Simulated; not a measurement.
# Ionisation energy and size from Hf to Au

How do ionisation energy and radius run along this set of elements? Each needs two runs, the species and its ion; the difference of their energies is the Δ-SCF value.

Program: a radial shooting solver on a logarithmic mesh, Libxc functionals. Level of theory: scalar-relativistic Kohn-Sham, r2SCAN, spin-polarised, spherical densities, finite nucleus; open shells are filled with parallel spins first. These are calculated values, not measurements, unless marked.

## 1. Starting point

* species: Hf, Ta, W, Re, Os, Ir, Pt, Au
* runs: 16, each species and its next ion

## 2. Hf, [Xe] 4f14 5d2 6s2

Input:

```text
Z 72
configuration [Xe] 4f14 5d2 6s2
relativity scalar-relativistic
functional r2scan,r2scan
spin polarised
nucleus finite rms 5.347 fm
c 137.035999084
```

## 3. Hf⁺, [Xe] 4f14 5d1 6s2

Settings, as their differences from step 2:

```diff
@@ -1,3 +1,3 @@
 Z 72
-configuration [Xe] 4f14 5d2 6s2
+configuration [Xe] 4f14 5d1 6s2
 relativity scalar-relativistic
```

## 4. Ta, [Xe] 4f14 5d3 6s2

Input:

```text
Z 73
configuration [Xe] 4f14 5d3 6s2
relativity scalar-relativistic
functional r2scan,r2scan
spin polarised
nucleus finite rms 5.3507 fm
c 137.035999084
```

## 5. Ta⁺, [Xe] 4f14 5d3 6s1

Settings, as their differences from step 4:

```diff
@@ -1,3 +1,3 @@
 Z 73
-configuration [Xe] 4f14 5d3 6s2
+configuration [Xe] 4f14 5d3 6s1
 relativity scalar-relativistic
```

## 6. W, [Xe] 4f14 5d4 6s2

Input:

```text
Z 74
configuration [Xe] 4f14 5d4 6s2
relativity scalar-relativistic
functional r2scan,r2scan
spin polarised
nucleus finite rms 5.3658 fm
c 137.035999084
```

## 7. W⁺, [Xe] 4f14 5d4 6s1

Settings, as their differences from step 6:

```diff
@@ -1,3 +1,3 @@
 Z 74
-configuration [Xe] 4f14 5d4 6s2
+configuration [Xe] 4f14 5d4 6s1
 relativity scalar-relativistic
```

## 8. Re, [Xe] 4f14 5d5 6s2

Input:

```text
Z 75
configuration [Xe] 4f14 5d5 6s2
relativity scalar-relativistic
functional r2scan,r2scan
spin polarised
nucleus finite rms 5.3698 fm
c 137.035999084
```

## 9. Re⁺, [Xe] 4f14 5d5 6s1

Settings, as their differences from step 8:

```diff
@@ -1,3 +1,3 @@
 Z 75
-configuration [Xe] 4f14 5d5 6s2
+configuration [Xe] 4f14 5d5 6s1
 relativity scalar-relativistic
```

## 10. Os, [Xe] 4f14 5d6 6s2

Input:

```text
Z 76
configuration [Xe] 4f14 5d6 6s2
relativity scalar-relativistic
functional r2scan,r2scan
spin polarised
nucleus finite rms 5.4126 fm
c 137.035999084
```

## 11. Os⁺, [Xe] 4f14 5d6 6s1

Settings, as their differences from step 10:

```diff
@@ -1,3 +1,3 @@
 Z 76
-configuration [Xe] 4f14 5d6 6s2
+configuration [Xe] 4f14 5d6 6s1
 relativity scalar-relativistic
```

## 12. Ir, [Xe] 4f14 5d7 6s2

Input:

```text
Z 77
configuration [Xe] 4f14 5d7 6s2
relativity scalar-relativistic
functional r2scan,r2scan
spin polarised
nucleus finite rms 5.4032 fm
c 137.035999084
```

## 13. Ir⁺, [Xe] 4f14 5d7 6s1

Settings, as their differences from step 12:

```diff
@@ -1,3 +1,3 @@
 Z 77
-configuration [Xe] 4f14 5d7 6s2
+configuration [Xe] 4f14 5d7 6s1
 relativity scalar-relativistic
```

## 14. Pt, [Xe] 4f14 5d9 6s1

Input:

```text
Z 78
configuration [Xe] 4f14 5d9 6s1
relativity scalar-relativistic
functional r2scan,r2scan
spin polarised
nucleus finite rms 5.427 fm
c 137.035999084
```

## 15. Pt⁺, [Xe] 4f14 5d9

Settings, as their differences from step 14:

```diff
@@ -1,3 +1,3 @@
 Z 78
-configuration [Xe] 4f14 5d9 6s1
+configuration [Xe] 4f14 5d9
 relativity scalar-relativistic
```

## 16. Au, [Xe] 4f14 5d10 6s1

Input:

```text
Z 79
configuration [Xe] 4f14 5d10 6s1
relativity scalar-relativistic
functional r2scan,r2scan
spin polarised
nucleus finite rms 5.4371 fm
c 137.035999084
```

## 17. Au⁺, [Xe] 4f14 5d10

Settings, as their differences from step 16:

```diff
@@ -1,3 +1,3 @@
 Z 79
-configuration [Xe] 4f14 5d10 6s1
+configuration [Xe] 4f14 5d10
 relativity scalar-relativistic
```

What does the calculation give? Wanted: for each run, species; configuration; Δ-SCF; NIST; −ε(HOMO); its level; widest level; its <r>.

**Answer**, as computed:

| species | configuration | Δ-SCF (eV) | NIST (eV) | −ε(HOMO) (eV) | its level | widest level | its <r> (bohr) |
| --- | --- | --- | --- | --- | --- | --- | --- |
| Hf | [Xe] 4f14 5d2 6s2 | 6.934 | 6.825 (exp.) | 3.177 | 5d | 6s | 3.63 |
| Ta | [Xe] 4f14 5d3 6s2 | 7.020 | 7.550 (exp.) | 4.432 | 5d | 6s | 3.53 |
| W | [Xe] 4f14 5d4 6s2 | 7.155 | 7.864 (exp.) | 4.850 | 6s | 6s | 3.45 |
| Re | [Xe] 4f14 5d5 6s2 | 7.269 | 7.834 (exp.) | 4.912 | 6s | 6s | 3.38 |
| Os | [Xe] 4f14 5d6 6s2 | 8.161 | 8.438 (exp.) | 4.444 | 5d | 6s | 3.16 |
| Ir | [Xe] 4f14 5d7 6s2 | 8.820 | 8.967 (exp.) | 5.973 | 5d | 6s | 3.00 |
| Pt | [Xe] 4f14 5d9 6s1 | 9.510 | 8.959 (exp.) | 5.604 | 5d | 6s | 2.86 |
| Au | [Xe] 4f14 5d10 6s1 | 9.548 | 9.226 (exp.) | 6.375 | 6s | 6s | 2.81 |

Reference values: NIST Atomic Spectra Database (exp. measured, semi-emp. semi-empirical, theory a theoretical value adopted there). By these runs, which need not match the measured order, Au holds its electron most tightly (9.548 eV) and Hf least (6.934 eV); the widest outer orbital is the 6s of Hf. Against the measured or semi-empirical entries the Δ-SCF values err by -2.1 % on average (signed), at worst -9.0 % (W). For Hf, Ta, Os, Ir, Pt the highest level isn't the widest one, so −ε(HOMO) and <r> belong to different orbitals, and Δ-SCF follows the ion's typed configuration. Open shells are spherical and high-spin; term and fine-structure splittings are not resolved. Spin-orbit splitting is averaged out at the scalar-relativistic level.

**Sources of the measured values.**

NIST Atomic Spectra Database reports: ionisation energy of Hf 6.82507 eV; ionisation energy of Ta 7.54957 eV; ionisation energy of W 7.86403 eV; ionisation energy of Re 7.83352 eV; ionisation energy of Os 8.43823 eV; ionisation energy of Ir 8.96702 eV; ionisation energy of Pt 8.95883 eV; ionisation energy of Au 9.22555 eV.

Time and hardware: 16 timed runs behind this took 0.21 to 0.37 s of wall time each (median 0.26 s), on one thread (processor not recorded).
